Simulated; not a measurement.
# C₉H₁₆: a spread of methods and bases, part 2 of 2

Gaussian basis; the settings change from run to run. Earlier steps stand in the parts before.

## Step 6: wB97X-V/STO-3G

Options: multiplicity 3.

in.yaml reads:

```yaml
crystal:
  periodic: [false, false, false]
  atoms:
    - {symbol: C, position_ang: [-1.703500, -1.749434, -2.573168]}
    - {symbol: C, position_ang: [-0.331626, -1.486474, -3.188686]}
    - {symbol: C, position_ang: [0.556048, -0.759183, -2.294798]}
    - {symbol: C, position_ang: [1.271056, -0.161153, -1.534020]}
    - {symbol: C, position_ang: [2.110669, 0.576502, -0.602497]}
    - {symbol: C, position_ang: [1.309123, 1.356185, 0.441675]}
    - {symbol: C, position_ang: [0.470745, 0.469198, 1.343988]}
    - {symbol: C, position_ang: [-0.340338, 1.249439, 2.364660]}
    - {symbol: C, position_ang: [-1.176162, 0.355644, 3.264223]}
    - {symbol: H, position_ang: [-2.340152, -2.296094, -3.272226]}
    - {symbol: H, position_ang: [-1.610801, -2.338877, -1.659246]}
    - {symbol: H, position_ang: [-2.199356, -0.811122, -2.318170]}
    - {symbol: H, position_ang: [-0.446181, -0.922564, -4.120784]}
    - {symbol: H, position_ang: [0.137684, -2.436855, -3.465259]}
    - {symbol: H, position_ang: [2.786075, -0.122548, -0.094950]}
    - {symbol: H, position_ang: [2.749618, 1.265880, -1.164501]}
    - {symbol: H, position_ang: [2.009238, 1.942300, 1.047269]}
    - {symbol: H, position_ang: [0.661005, 2.073976, -0.072296]}
    - {symbol: H, position_ang: [-0.202062, -0.136431, 0.726402]}
    - {symbol: H, position_ang: [1.125765, -0.240740, 1.865522]}
    - {symbol: H, position_ang: [0.334858, 1.859480, 2.976448]}
    - {symbol: H, position_ang: [-0.993020, 1.956588, 1.839508]}
    - {symbol: H, position_ang: [-0.544684, -0.339821, 3.824471]}
    - {symbol: H, position_ang: [-1.881528, -0.241004, 2.678909]}
    - {symbol: H, position_ang: [-1.752497, 0.937110, 3.987523]}
basis:
  gaussian: {orbitals: STO-3G}
magnetization: {spin_polarized: true, initial_magnetization: 2}
hamiltonian: {xc: {name: wB97X-V}}
output: {forces: true}
```

The run is started by

```bash
dft run in.yaml --threads 4 --pin off --events-out ev --progress --plain --max-ram 66560MiB --backend cpu
```

The program printed (excerpt; [...] marks lines left out):

```text
Functional definition: wB97X-V
  name "wB97X-V"
  cite "Mardirossian & Head-Gordon, Phys. Chem. Chem. Phys. 16, 9904 (2014) doi:10.1039/C3CP54374A"
  cite "Becke, J. Chem. Phys. 107, 8554 (1997) doi:10.1063/1.475007"
  cite "Vydrov & Van Voorhis, J. Chem. Phys. 133, 244103 (2010) doi:10.1063/1.3521275"
[...]
      + integral(e_c_pw_opposite_spin*poly(b97_u_opposite, cos0, cos1)) + vv10(b, c)
867 factors; integrals over basis functions are off by at most 3.9e-5 eV
342 factors; integrals over basis functions are off by at most 1.5e-6 eV
[...]
mean field -9469.97704305 eV, -348.0152373510 hartree, gradient 8.6e-8 eV, S^2 2.004656; 2 other end points of the search recorded, 0 dependent functions left out
[...]
reference -9469.97704118 eV, -348.0152372822 hartree; 36, 34 occupied and 25, 27 virtual orbitals, 867 factors
Total energy: -9469.97704118 eV, -348.0152372822 hartree
[...]
Atom 15 at     2.749618     1.265880    -1.164501 Å, force     0.300909     0.594713    -0.124412 eV/Å
Atom 16 at     2.009238     1.942300     1.047269 Å, force     0.135282     0.170821     0.225424 eV/Å
Atom 17 at     0.661005     2.073976    -0.072296 Å, force    -0.178765     0.161744    -0.128973 eV/Å
Atom 18 at    -0.202062    -0.136431     0.726402 Å, force    -0.194017    -0.115163    -0.172052 eV/Å
Atom 19 at     1.125765    -0.240740     1.865522 Å, force     0.136574    -0.098172     0.111073 eV/Å
Atom 20 at     0.334858     1.859480     2.976448 Å, force     0.175581     0.077695     0.160642 eV/Å
Atom 21 at    -0.993020     1.956588     1.839508 Å, force    -0.189614     0.118021    -0.129322 eV/Å
Atom 22 at    -0.544684    -0.339821     3.824471 Å, force     0.174146    -0.119572     0.095041 eV/Å
Atom 23 at    -1.881528    -0.241004     2.678909 Å, force    -0.134642    -0.099008    -0.163704 eV/Å
Atom 24 at    -1.752497     0.937110     3.987523 Å, force    -0.105347     0.214337     0.139000 eV/Å
Dipole moment:    -0.011585     0.005674     0.010780 e Å
```

Run time: 41 s. Hardware: 4 threads of AMD EPYC 7R13, shared host.

Largest force 14.935 eV/Å, dipole 0.08 D, ⟨S²⟩ 2.005.

## Step 7: PBE0/aug-cc-pVDZ

This run has charge +1, multiplicity 2.

in.yaml: that of step 6 with these lines changed.

```diff
@@ -29,5 +29,6 @@
 basis:
-  gaussian: {orbitals: STO-3G}
-magnetization: {spin_polarized: true, initial_magnetization: 2}
-hamiltonian: {xc: {name: wB97X-V}}
+  gaussian: {orbitals: aug-cc-pVDZ}
+total_charge: 1
+magnetization: {spin_polarized: true, initial_magnetization: 1}
+hamiltonian: {xc: {name: PBE0}}
 output: {forces: true}
```

The run is started by

```bash
dft run in.yaml --threads 4 --pin off --events-out ev --progress --plain --max-ram 66560MiB --backend cuda --devices 0, --max-vram 37GiB
```

The program printed (excerpt; [...] marks lines left out):

```text
Functional definition: PBE0
  name "PBE0"
  cite "Adamo & Barone, J. Chem. Phys. 110, 6158 (1999) doi:10.1063/1.478522"
  cite "Perdew, Burke & Ernzerhof, Phys. Rev. Lett. 77, 3865 (1996) doi:10.1103/PhysRevLett.77.3865"
  parent pbe
[...]
3118 factors; their error is unknown
[...]
mean field -9573.12746662 eV, -351.8059454995 hartree, gradient 7.5e-6 eV, S^2 0.752336; 8 other end points of the search recorded, 0 dependent functions left out
[...]
reference -9573.12755039 eV, -351.8059485779 hartree; 35, 34 occupied and 316, 317 virtual orbitals, 3118 factors
Total energy: -9573.12755039 eV, -351.8059485779 hartree
Atom 0 at    -1.703500    -1.749434    -2.573168 Å, force    -0.445192     0.283409     0.415378 eV/Å
Atom 1 at    -0.331626    -1.486474    -3.188686 Å, force     0.786447    -0.283532     0.454787 eV/Å
[...]
Atom 15 at     2.749618     1.265880    -1.164501 Å, force     0.192754     0.288945    -0.389857 eV/Å
Atom 16 at     2.009238     1.942300     1.047269 Å, force     0.139123     0.032604    -0.024069 eV/Å
Atom 17 at     0.661005     2.073976    -0.072296 Å, force    -0.066011     0.137282    -0.047113 eV/Å
Atom 18 at    -0.202062    -0.136431     0.726402 Å, force    -0.208015    -0.226359    -0.294388 eV/Å
Atom 19 at     1.125765    -0.240740     1.865522 Å, force     0.039716    -0.158076     0.096343 eV/Å
Atom 20 at     0.334858     1.859480     2.976448 Å, force     0.106548     0.101648     0.137807 eV/Å
Atom 21 at    -0.993020     1.956588     1.839508 Å, force    -0.058135     0.142234    -0.104312 eV/Å
Atom 22 at    -0.544684    -0.339821     3.824471 Å, force     0.081022    -0.112484     0.131841 eV/Å
Atom 23 at    -1.881528    -0.241004     2.678909 Å, force    -0.131705    -0.091842    -0.116184 eV/Å
Atom 24 at    -1.752497     0.937110     3.987523 Å, force    -0.033922     0.157965     0.077300 eV/Å
Dipole moment:     0.361618    -0.249009    -1.054368 e Å
```

Run time: 41 s. Hardware: 1 × H100 (card shared with other runs) with 4 threads of AMD EPYC 7R13, shared host.

Largest force 5.942 eV/Å, ⟨S²⟩ 0.752.

## Step 8: B2PLYP/def2-SVPD

in.yaml: that of step 7 with these lines changed.

```diff
@@ -29,6 +29,3 @@
 basis:
-  gaussian: {orbitals: aug-cc-pVDZ}
-total_charge: 1
-magnetization: {spin_polarized: true, initial_magnetization: 1}
-hamiltonian: {xc: {name: PBE0}}
-output: {forces: true}
+  gaussian: {orbitals: def2-SVPD}
+hamiltonian: {xc: {name: B2PLYP}}
```

Same command.

The program printed (excerpt; [...] marks lines left out):

```text
Functional definition: B2PLYP
  name "B2PLYP"
  cite "Grimme, J. Chem. Phys. 124, 034108 (2006) doi:10.1063/1.2148954"
  cite "Becke, Phys. Rev. A 38, 3098 (1988) doi:10.1103/PhysRevA.38.3098"
  cite "Lee, Yang & Parr, Phys. Rev. B 37, 785 (1988) doi:10.1103/PhysRevB.37.785"
[...]
3086 factors; integrals over basis functions are off by at most 1.1e-3 eV
[...]
mean field -9563.78451190 eV, -351.4625982462 hartree, gradient 3.7e-6 eV, S^2 0.000000; 0 other end points of the search recorded, 0 dependent functions left out
9 core orbitals not correlated: weight in the atoms' cores, before any rotation towards them, 1.000 or more for the frozen orbitals, at most 0.000 for the correlated occupied ones
reference -9563.78476690 eV, -351.4626076175 hartree; 26, 26 occupied and 273, 273 virtual orbitals, 3086 factors
second order -43.64160397 eV of doubles, -0.00000000 eV of singles
Total energy: -9575.56799997 eV, -351.8956334459 hartree
```

Wall time 8.6 s (1 × H100 (card shared with other runs) with 4 threads of AMD EPYC 7R13, shared host); peak host memory 1.8 GiB.

## Step 9: CAM-B3LYP/def2-TZVPD

Set apart from the defaults: multiplicity 3, a grid of angular degree 23.

in.yaml: that of step 8 with these lines changed.

```diff
@@ -29,3 +29,4 @@
 basis:
-  gaussian: {orbitals: def2-SVPD}
-hamiltonian: {xc: {name: B2PLYP}}
+  gaussian: {orbitals: def2-TZVPD, final_grid: {core_spheres: 8, valence_spheres: 7, degree: 23}}
+magnetization: {spin_polarized: true, initial_magnetization: 2}
+hamiltonian: {xc: {name: CAM-B3LYP}}
```

The command is unchanged.

The program printed (excerpt; [...] marks lines left out):

```text
Functional definition: CAM-B3LYP
  name "CAM-B3LYP"
  cite "Yanai, Tew & Handy, Chem. Phys. Lett. 393, 51 (2004) doi:10.1016/j.cplett.2004.06.011"
  cite "Iikura, Tsuneda, Yanai & Hirao, J. Chem. Phys. 115, 3540 (2001) doi:10.1063/1.1383587"
  cite "Becke, Phys. Rev. A 38, 3098 (1988) doi:10.1103/PhysRevA.38.3098"
  cite "Lee, Yang & Parr, Phys. Rev. B 37, 785 (1988) doi:10.1103/PhysRevB.37.785"
  cite "Vosko, Wilk & Nusair, Can. J. Phys. 58, 1200 (1980) doi:10.1139/p80-159"
[...]
  # Exact exchange under (alpha + beta erf(omega r))/r, Becke's under what is left of 1/r.
[...]
2382 factors; their error is unknown
1161 factors; integrals over basis functions are off by at most 3.7e-6 eV
[...]
mean field -9585.10294276 eV, -352.2460361304 hartree, gradient 6.2e-6 eV, S^2 2.007470; 6 other end points of the search recorded, 1 dependent functions left out
reference -9585.10314414 eV, -352.2460435310 hartree; 36, 34 occupied and 440, 442 virtual orbitals, 2382 factors
Total energy: -9585.10314414 eV, -352.2460435310 hartree
```

Wall time 30 s (1 × H100 (card shared with other runs) with 4 threads of AMD EPYC 7R13, shared host).

⟨S²⟩ 2.007.

## Step 10: revPBE/x2c-TZVPPall

This run has atoms shaken by 0.15 Å.

in.yaml reads:

```yaml
crystal:
  periodic: [false, false, false]
  atoms:
    - {symbol: C, position_ang: [-1.511984, -1.778491, -2.346957]}
    - {symbol: C, position_ang: [-0.269014, -1.675490, -3.157961]}
    - {symbol: C, position_ang: [0.847879, -0.605364, -2.244114]}
    - {symbol: C, position_ang: [1.285626, 0.060010, -1.556249]}
    - {symbol: C, position_ang: [2.022227, 0.270224, -0.597887]}
    - {symbol: C, position_ang: [1.538345, 1.423958, 0.593004]}
    - {symbol: C, position_ang: [0.493536, 0.332828, 1.123528]}
    - {symbol: C, position_ang: [-0.275861, 1.090786, 2.382620]}
    - {symbol: C, position_ang: [-1.326667, 0.363241, 3.469478]}
    - {symbol: H, position_ang: [-2.174653, -2.223020, -3.338851]}
    - {symbol: H, position_ang: [-1.638165, -2.345319, -1.885993]}
    - {symbol: H, position_ang: [-2.198075, -0.788175, -2.057318]}
    - {symbol: H, position_ang: [-0.407621, -1.004245, -4.302141]}
    - {symbol: H, position_ang: [0.243470, -2.262513, -3.539975]}
    - {symbol: H, position_ang: [2.763540, -0.121411, -0.368363]}
    - {symbol: H, position_ang: [2.709939, 0.938557, -1.248011]}
    - {symbol: H, position_ang: [2.187608, 2.078569, 0.954434]}
    - {symbol: H, position_ang: [0.482859, 1.855329, -0.235269]}
    - {symbol: H, position_ang: [-0.251535, -0.168143, 0.736423]}
    - {symbol: H, position_ang: [0.999636, -0.081154, 1.753110]}
    - {symbol: H, position_ang: [0.162711, 1.909018, 3.197834]}
    - {symbol: H, position_ang: [-1.200866, 2.004467, 1.862055]}
    - {symbol: H, position_ang: [-0.427970, -0.243126, 3.876692]}
    - {symbol: H, position_ang: [-1.722501, -0.297581, 2.718211]}
    - {symbol: H, position_ang: [-1.801054, 1.023117, 4.039532]}
basis:
  gaussian: {orbitals: x2c-TZVPPall}
hamiltonian: {xc: {name: revPBE}}
output: {forces: true}
```

Launched as before.

The program printed (excerpt; [...] marks lines left out):

```text
Functional definition: revPBE
  name "revPBE"
  cite "Zhang & Yang, Phys. Rev. Lett. 80, 890 (1998) doi:10.1103/PhysRevLett.80.890"
  cite "Perdew, Burke & Ernzerhof, Phys. Rev. Lett. 77, 3865 (1996) doi:10.1103/PhysRevLett.77.3865"
[...]
2564 factors; their error is unknown
[...]
mean field -9574.72612471 eV, -351.8646951008 hartree, gradient 8.4e-5 eV, S^2 0.000000; 0 other end points of the search recorded, 0 dependent functions left out
[...]
reference -9574.72620396 eV, -351.8646980129 hartree; 35, 35 occupied and 468, 468 virtual orbitals, 2564 factors
Total energy: -9574.72620396 eV, -351.8646980129 hartree
Relativity: scalar
Atom 0 at    -1.511984    -1.778491    -2.346957 Å, force     1.110944    26.919180   -26.129437 eV/Å
Atom 1 at    -0.269014    -1.675490    -3.157961 Å, force    -4.948618    16.586170     5.024182 eV/Å
[...]
Atom 15 at     2.709939     0.938557    -1.248011 Å, force     0.342515     0.842094     0.617358 eV/Å
Atom 16 at     2.187608     2.078569     0.954434 Å, force     2.542801     2.619216     2.376360 eV/Å
Atom 17 at     0.482859     1.855329    -0.235269 Å, force     3.549909     0.481168     2.143528 eV/Å
Atom 18 at    -0.251535    -0.168143     0.736423 Å, force    -3.232943    -2.335579    -3.527571 eV/Å
Atom 19 at     0.999636    -0.081154     1.753110 Å, force     6.209904    -6.859392     6.396841 eV/Å
Atom 20 at     0.162711     1.909018     3.197834 Å, force     0.464267    -1.912540    -2.575496 eV/Å
Atom 21 at    -1.200866     2.004467     1.862055 Å, force     2.600576    -2.245656     0.790496 eV/Å
Atom 22 at    -0.427970    -0.243126     3.876692 Å, force    -1.953500     0.409164     0.900083 eV/Å
Atom 23 at    -1.722501    -0.297581     2.718211 Å, force    -1.801944    -0.564681     0.489727 eV/Å
Atom 24 at    -1.801054     1.023117     4.039532 Å, force    -2.243679     2.499049     2.360170 eV/Å
Dipole moment:     0.085561    -0.290676    -0.062725 e Å
```

Wall time 6 s (1 × H100 (card shared with other runs) with 4 threads of AMD EPYC 7R13, shared host).

Largest force 37.532 eV/Å, dipole 1.49 D.

## Step 11: All runs side by side

```csv
level,charge,multiplicity,geometry,functions,energy (eV),time
wB97X-V/def2-TZVP,0,1,relaxed,375,-9593.879,4.6 s
CAM-B3LYP/aug-cc-pVDZ,0,1,relaxed,351,-9588.328,7 s
PBE0-DH/6-31G*,0,1,relaxed,167,-9580.445,37 s
revPBE0/def2-mTZVPP,0,1,relaxed,251,-9593.234,7 s
wB97X-V/STO-3G,0,3,relaxed,61,-9469.977,41 s
PBE0/aug-cc-pVDZ,1,2,relaxed,351,-9573.128,41 s
B2PLYP/def2-SVPD,0,1,relaxed,308,-9575.568,8.6 s
CAM-B3LYP/def2-TZVPD,0,3,relaxed,477,-9585.103,30 s
revPBE/x2c-TZVPPall,0,1,shaken,503,-9574.726,6 s
```

## Step 12: What came out

The summary covers parts 1 to 2.

```
                                         quantity                     value
                                             runs                         9
                                         quickest  wB97X-V/def2-TZVP, 4.6 s
                                          slowest    PBE0/aug-cc-pVDZ, 41 s
spread of total energies, same state and geometry                   18.3 eV
                  dipole, same state and geometry            0.17 to 0.22 D
```

In words: Run time spans a factor of 9, from wB97X-V/def2-TZVP to PBE0/aug-cc-pVDZ. The jobs differ in tasks and options as well as level. The totals spread over 18 eV; they can't be compared across methods or bases. At the PBE0-D4/def2-TZVP geometry and in the same state, runs without warnings or point charges leave forces up to 0.37 eV/Å (PBE0-DH/6-31G*), against 37.5 eV/Å where the atoms were moved.
